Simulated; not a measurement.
# CH₅NOSi: a spread of methods and bases, part 2 of 2

Gaussian basis; the settings change from run to run.

### Step 7. CCSD/6-31++G**

Options: coordinates scaled by 0.96, a point charge of -1.00 e beside it.

in.yaml reads:

```yaml
crystal:
  periodic: [false, false, false]
  atoms:
    - {symbol: C, position_ang: [-0.038164, 0.489576, -1.566815]}
    - {symbol: O, position_ang: [0.186743, 0.257548, -0.254811]}
    - {symbol: Si, position_ang: [-0.624007, -0.831358, 0.580061]}
    - {symbol: N, position_ang: [0.121785, -0.592715, 2.017160]}
    - {symbol: H, position_ang: [-0.320152, 1.491087, -1.704203]}
    - {symbol: H, position_ang: [-0.799401, -0.127165, -1.953997]}
    - {symbol: H, position_ang: [0.841327, 0.313215, -2.111621]}
    - {symbol: H, position_ang: [-0.112112, -1.097004, 2.807588]}
    - {symbol: H, position_ang: [0.828940, 0.052176, 2.170222]}
basis:
  gaussian: {orbitals: "6-31++G**", point_charges: [{charge: -1.00, position_ang: [3.894, 0.112, -0.143]}]}
hamiltonian: {xc: {name: HF}}
correlation: {method: ccsd}
```

Started as:

```
> dft run in.yaml --threads 4 --pin off --events-out ev --progress --plain --max-ram 10444MiB
```

The program printed (excerpt; [...] marks lines left out):

```text
Functional definition: HF
  name "HF"
  cite "Fock, Z. Phys. 61, 126 (1930) doi:10.1007/BF01340294"
  parent pbe
[...]
983 factors; integrals over basis functions are off by at most 1.0e-3 eV
[...]
mean field -12491.24522809 eV, -459.0447952623 hartree, gradient 3.7e-6 eV, S^2 0.000000; 0 other end points of the search recorded, 0 dependent functions left out
8 core orbitals not correlated: weight in the atoms' cores, before any rotation towards them, 1.000 or more for the frozen orbitals, at most 0.000 for the correlated occupied ones
reference -12491.24522809 eV, -459.0447952623 hartree; 12, 12 occupied and 90, 90 virtual orbitals, 983 factors
second order -15.80736858 eV of doubles, -0.00000000 eV of singles
cycle   1  -16.28788548 eV  change   -4.8e-1 eV  update   1.0e-1
[...]
cycle   9  -16.81005134 eV  change   -1.2e-5 eV  update   2.9e-5
Total energy: -12508.05527943 eV, -459.6625532546 hartree
```

It took 1.7 s on 4 threads of Arm Neoverse V2, shared host; peak memory 0.5 GiB.

T1 0.014.

### Step 8. r2SCAN50/aug-cc-pVDZ

This run has atoms shaken by 0.03 Å, density fitting with cc-pVTZ-jkfit, a grid of angular degree 47, D4 dispersion, the search for lower states set to off.

in.yaml reads:

```yaml
crystal:
  periodic: [false, false, false]
  atoms:
    - {symbol: C, position_ang: [-0.037834, 0.453576, -1.651092]}
    - {symbol: O, position_ang: [0.218048, 0.258075, -0.247732]}
    - {symbol: Si, position_ang: [-0.684386, -0.954101, 0.552224]}
    - {symbol: N, position_ang: [0.104462, -0.662824, 2.022995]}
    - {symbol: H, position_ang: [-0.378184, 1.640462, -1.744624]}
    - {symbol: H, position_ang: [-0.820410, -0.068650, -2.022413]}
    - {symbol: H, position_ang: [0.849842, 0.314721, -2.166673]}
    - {symbol: H, position_ang: [-0.129842, -1.178759, 2.962471]}
    - {symbol: H, position_ang: [0.855537, 0.045862, 2.279563]}
basis:
  gaussian: {orbitals: aug-cc-pVDZ, fitting: {mean_field: cc-pVTZ-jkfit}, final_grid: {core_spheres: 20, valence_spheres: 16, degree: 47}}
hamiltonian: {xc: {name: r2SCAN50}, dispersion: d4}
scf: {lower_state_search: off}
output: {forces: true}
```

Same command.

The program printed (excerpt; [...] marks lines left out):

```text
Functional definition: r2SCAN50
  name "r2SCAN50"
  cite "Bursch, Neugebauer, Ehlert & Grimme, J. Chem. Phys. 156, 134105 (2022) doi:10.1063/5.0086040"
  cite "Furness, Kaplan, Ning, Perdew & Sun, J. Phys. Chem. Lett. 11, 8208 (2020) doi:10.1021/acs.jpclett.0c02405"
  cite "Furness, Kaplan, Ning, Perdew & Sun, J. Phys. Chem. Lett. 11, 9248 (2020) doi:10.1021/acs.jpclett.0c03077"
  parent r2scan
[...]
508 factors; integrals over basis functions are off by at most 2.8e-1 eV
[...]
mean field -12528.94581589 eV, -460.4302663095 hartree, gradient 3.5e-6 eV, S^2 0.000000; 0 other end points of the search recorded, 0 dependent functions left out
[...]
reference -12528.94583062 eV, -460.4302668508 hartree; 20, 20 occupied and 121, 121 virtual orbitals, 508 factors
Total energy: -12528.99536411 eV, -460.4320871731 hartree
Atom 0 at    -0.037834     0.453576    -1.651092 Å, force     0.212811     5.979364     3.515363 eV/Å
Atom 1 at     0.218048     0.258075    -0.247732 Å, force    -0.875139    -0.735255    -1.415071 eV/Å
Atom 2 at    -0.684386    -0.954101     0.552224 Å, force     0.473204     0.650974    -0.431375 eV/Å
Atom 3 at     0.104462    -0.662824     2.022995 Å, force     1.168046    -0.240293     4.976467 eV/Å
Atom 4 at    -0.378184     1.640462    -1.744624 Å, force     1.059948    -3.144871    -0.047113 eV/Å
Atom 5 at    -0.820410    -0.068650    -2.022413 Å, force    -2.526923    -2.156260    -1.129328 eV/Å
Atom 6 at     0.849842     0.314721    -2.166673 Å, force     1.680146    -0.318779    -1.232168 eV/Å
Atom 7 at    -0.129842    -1.178759     2.962471 Å, force     0.457745     1.349369    -3.105194 eV/Å
Atom 8 at     0.855537     0.045862     2.279563 Å, force    -1.649839    -1.384250    -1.131581 eV/Å
Dipole moment:     0.057592    -0.000544     0.127437 e Å
Checks for a lower state left out: stability, starts, cluster_reference, orbital_swaps, neighbouring_geometries, increment
```

Run time: 1.6 s. Hardware: 4 threads of Arm Neoverse V2, shared host.

Largest force 6.939 eV/Å, dipole 0.67 D.

### Step 9. RPBE/def2-mTZVPP

This run has charge -1, multiplicity 2, atoms shaken by 0.15 Å, relativity set to none.

in.yaml reads:

```yaml
crystal:
  periodic: [false, false, false]
  atoms:
    - {symbol: C, position_ang: [0.034341, 0.387297, -1.673747]}
    - {symbol: O, position_ang: [-0.082869, 0.189754, -0.419035]}
    - {symbol: Si, position_ang: [-0.840645, -0.997519, 0.905685]}
    - {symbol: N, position_ang: [0.258537, -0.619219, 2.084997]}
    - {symbol: H, position_ang: [-0.228717, 1.620128, -1.510682]}
    - {symbol: H, position_ang: [-0.685847, 0.142295, -2.140949]}
    - {symbol: H, position_ang: [0.782268, 0.278978, -1.962601]}
    - {symbol: H, position_ang: [-0.110850, -1.429714, 2.893609]}
    - {symbol: H, position_ang: [0.867703, -0.086894, 2.345587]}
basis:
  gaussian: {orbitals: def2-mTZVPP}
total_charge: -1
magnetization: {spin_polarized: true, initial_magnetization: 1}
hamiltonian: {xc: {name: RPBE}, pseudopotentials: {relativity: none}}
output: {forces: true}
```

Same command.

The program printed (excerpt; [...] marks lines left out):

```text
Functional definition: RPBE
  name "RPBE"
  cite "Hammer, Hansen & Nørskov, Phys. Rev. B 59, 7413 (1999) doi:10.1103/PhysRevB.59.7413"
  cite "Perdew, Burke & Ernzerhof, Phys. Rev. Lett. 77, 3865 (1996) doi:10.1103/PhysRevLett.77.3865"
[...]
1023 factors; their error is unknown
[...]
mean field -12527.05334111 eV, -460.3607191441 hartree, gradient 2.6e-5 eV, S^2 0.755494; 3 other end points of the search recorded, 0 dependent functions left out
[...]
reference -12527.05337713 eV, -460.3607204678 hartree; 21, 20 occupied and 98, 99 virtual orbitals, 1023 factors
Total energy: -12527.05337713 eV, -460.3607204678 hartree
Atom 0 at     0.034341     0.387297    -1.673747 Å, force   -12.853216    11.200590    11.316163 eV/Å
Atom 1 at    -0.082869     0.189754    -0.419035 Å, force    -0.123121    -3.529267     8.521190 eV/Å
Atom 2 at    -0.840645    -0.997519     0.905685 Å, force    -2.393861    -0.155226    -4.340675 eV/Å
Atom 3 at     0.258537    -0.619219     2.084997 Å, force    -8.016813   -10.340674     1.649632 eV/Å
Atom 4 at    -0.228717     1.620128    -1.510682 Å, force     1.000422    -1.062039    -2.463456 eV/Å
Atom 5 at    -0.685847     0.142295    -2.140949 Å, force    -9.618528    -4.017710    -7.299197 eV/Å
Atom 6 at     0.782268     0.278978    -1.962601 Å, force    21.310910    -3.097696    -8.950921 eV/Å
Atom 7 at    -0.110850    -1.429714     2.893609 Å, force     1.765664     3.073879    -2.355089 eV/Å
Atom 8 at     0.867703    -0.086894     2.345587 Å, force     8.928543     7.928142     3.922352 eV/Å
Dipole moment:     0.622367     0.307912    -0.033907 e Å
```

Wall time 1.6 s (4 threads of Arm Neoverse V2, shared host).

Largest force 23.321 eV/Å, ⟨S²⟩ 0.755.

### Step 10. r2SCAN/cc-pVTZ-DK

Set apart from the defaults: D3(BJ) dispersion.

in.yaml reads:

```yaml
crystal:
  periodic: [false, false, false]
  atoms:
    - {symbol: C, position_ang: [-0.039754, 0.509975, -1.632099]}
    - {symbol: O, position_ang: [0.194524, 0.268279, -0.265428]}
    - {symbol: Si, position_ang: [-0.650007, -0.865998, 0.604230]}
    - {symbol: N, position_ang: [0.126860, -0.617412, 2.101208]}
    - {symbol: H, position_ang: [-0.333492, 1.553216, -1.775211]}
    - {symbol: H, position_ang: [-0.832710, -0.132463, -2.035414]}
    - {symbol: H, position_ang: [0.876383, 0.326266, -2.199606]}
    - {symbol: H, position_ang: [-0.116784, -1.142713, 2.924571]}
    - {symbol: H, position_ang: [0.863479, 0.054350, 2.260648]}
basis:
  gaussian: {orbitals: cc-pVTZ-DK}
hamiltonian: {xc: {name: r2SCAN}, dispersion: d3bj}
output: {forces: true}
```

Same command.

The program printed (excerpt; [...] marks lines left out):

```text
Warning: the engine holds no damping parameters fitted to this dispersion correction and functional, so the run takes those fitted to r2scan beside the three-body term, which d3bj leaves out (hamiltonian.dispersion, under Limitations)
Functional definition: r2SCAN
  name "r2SCAN"
  cite "Furness, Kaplan, Ning, Perdew & Sun, J. Phys. Chem. Lett. 11, 8208 (2020) doi:10.1021/acs.jpclett.0c02405"
  cite "Furness, Kaplan, Ning, Perdew & Sun, J. Phys. Chem. Lett. 11, 9248 (2020) doi:10.1021/acs.jpclett.0c03077"
  parent r2scan
[...]
1079 factors; their error is unknown
[...]
mean field -12552.06360727 eV, -461.2798294728 hartree, gradient 2.9e-5 eV, S^2 0.000000; 0 other end points of the search recorded, 0 dependent functions left out
[...]
reference -12552.06361835 eV, -461.2798298800 hartree; 20, 20 occupied and 174, 174 virtual orbitals, 1079 factors
Total energy: -12552.10685112 eV, -461.2814186552 hartree
Relativity: scalar
Atom 0 at    -0.039754     0.509975    -1.632099 Å, force    -0.062188     0.059175    -0.348979 eV/Å
Atom 1 at     0.194524     0.268279    -0.265428 Å, force     0.221920     0.167128     0.150008 eV/Å
Atom 2 at    -0.650007    -0.865998     0.604230 Å, force    -0.283912    -0.274382    -0.016618 eV/Å
Atom 3 at     0.126860    -0.617412     2.101208 Å, force     0.063145     0.012402     0.144376 eV/Å
Atom 4 at    -0.333492     1.553216    -1.775211 Å, force     0.010023    -0.014793     0.004150 eV/Å
Atom 5 at    -0.832710    -0.132463    -2.035414 Å, force     0.013355     0.014098    -0.002495 eV/Å
Atom 6 at     0.876383     0.326266    -2.199606 Å, force    -0.011871     0.007533     0.011804 eV/Å
Atom 7 at    -0.116784    -1.142713     2.924571 Å, force     0.017955     0.009130     0.024820 eV/Å
Atom 8 at     0.863479     0.054350     2.260648 Å, force     0.031573     0.019708     0.032933 eV/Å
Dipole moment:     0.152934     0.111137     0.114981 e Å
```

Run time: 2 s. Hardware: 4 threads of Arm Neoverse V2, shared host.

Largest force 0.395 eV/Å, dipole 1.06 D.

### Step 11. The runs in one table

| level | charge | multiplicity | geometry | functions | energy (eV) | time |
| --- | --- | --- | --- | --- | --- | --- |
| wB97M-V/aug-pcseg-2 | 0 | 3 | shaken | 303 | -12530.229 | 23 s |
| wB97/aug-pcseg-2 | 0 | 3 | scaled | 303 | -12529.966 | 27 s |
| revPBE0/def2-TZVP | 0 | 3 | relaxed | 160 | -12529.440 | 7 s |
| CAM-B3LYP/def2-TZVPP | 1 | 2 | shaken, point charge | 205 | -12539.819 | 13 s |
| PBE0/aug-cc-pVDZ | 0 | 1 | relaxed | 141 | -12526.039 | 5 s |
| CCSD/6-31++G** | 0 | 1 | scaled, point charge | 110 | -12508.055 | 1.7 s |
| r2SCAN50/aug-cc-pVDZ | 0 | 1 | shaken | 141 | -12528.995 | 1.6 s |
| RPBE/def2-mTZVPP | -1 | 2 | shaken | 119 | -12527.053 | 1.6 s |
| r2SCAN/cc-pVTZ-DK | 0 | 1 | relaxed | 194 | -12552.107 | 2 s |

### Step 12. What came out

What follows sums up all 2 parts.

```
                                         quantity                        value
                                             runs                            9
                                         quickest  r2SCAN50/aug-cc-pVDZ, 1.6 s
                                          slowest       wB97/aug-pcseg-2, 27 s
spread of total energies, same state and geometry                      26.1 eV
                  dipole, same state and geometry               0.88 to 1.06 D
```

wB97/aug-pcseg-2 took 17 times as long as r2SCAN50/aug-cc-pVDZ. The jobs differ in tasks and options as well as level. Total energies at one charge and spin differ by 26 eV between levels, so only differences within one level mean anything. Some of these runs are scalar-relativistic and others not, which shifts the totals of all-electron atoms past neon by eV; core potentials, where a basis has them, take the core out of the total altogether. At the PBE0-D4/def2-TZVP geometry and in the same state, runs without warnings or point charges leave forces up to 1.42 eV/Å (PBE0/aug-cc-pVDZ), against 6.9 eV/Å where the atoms were moved.
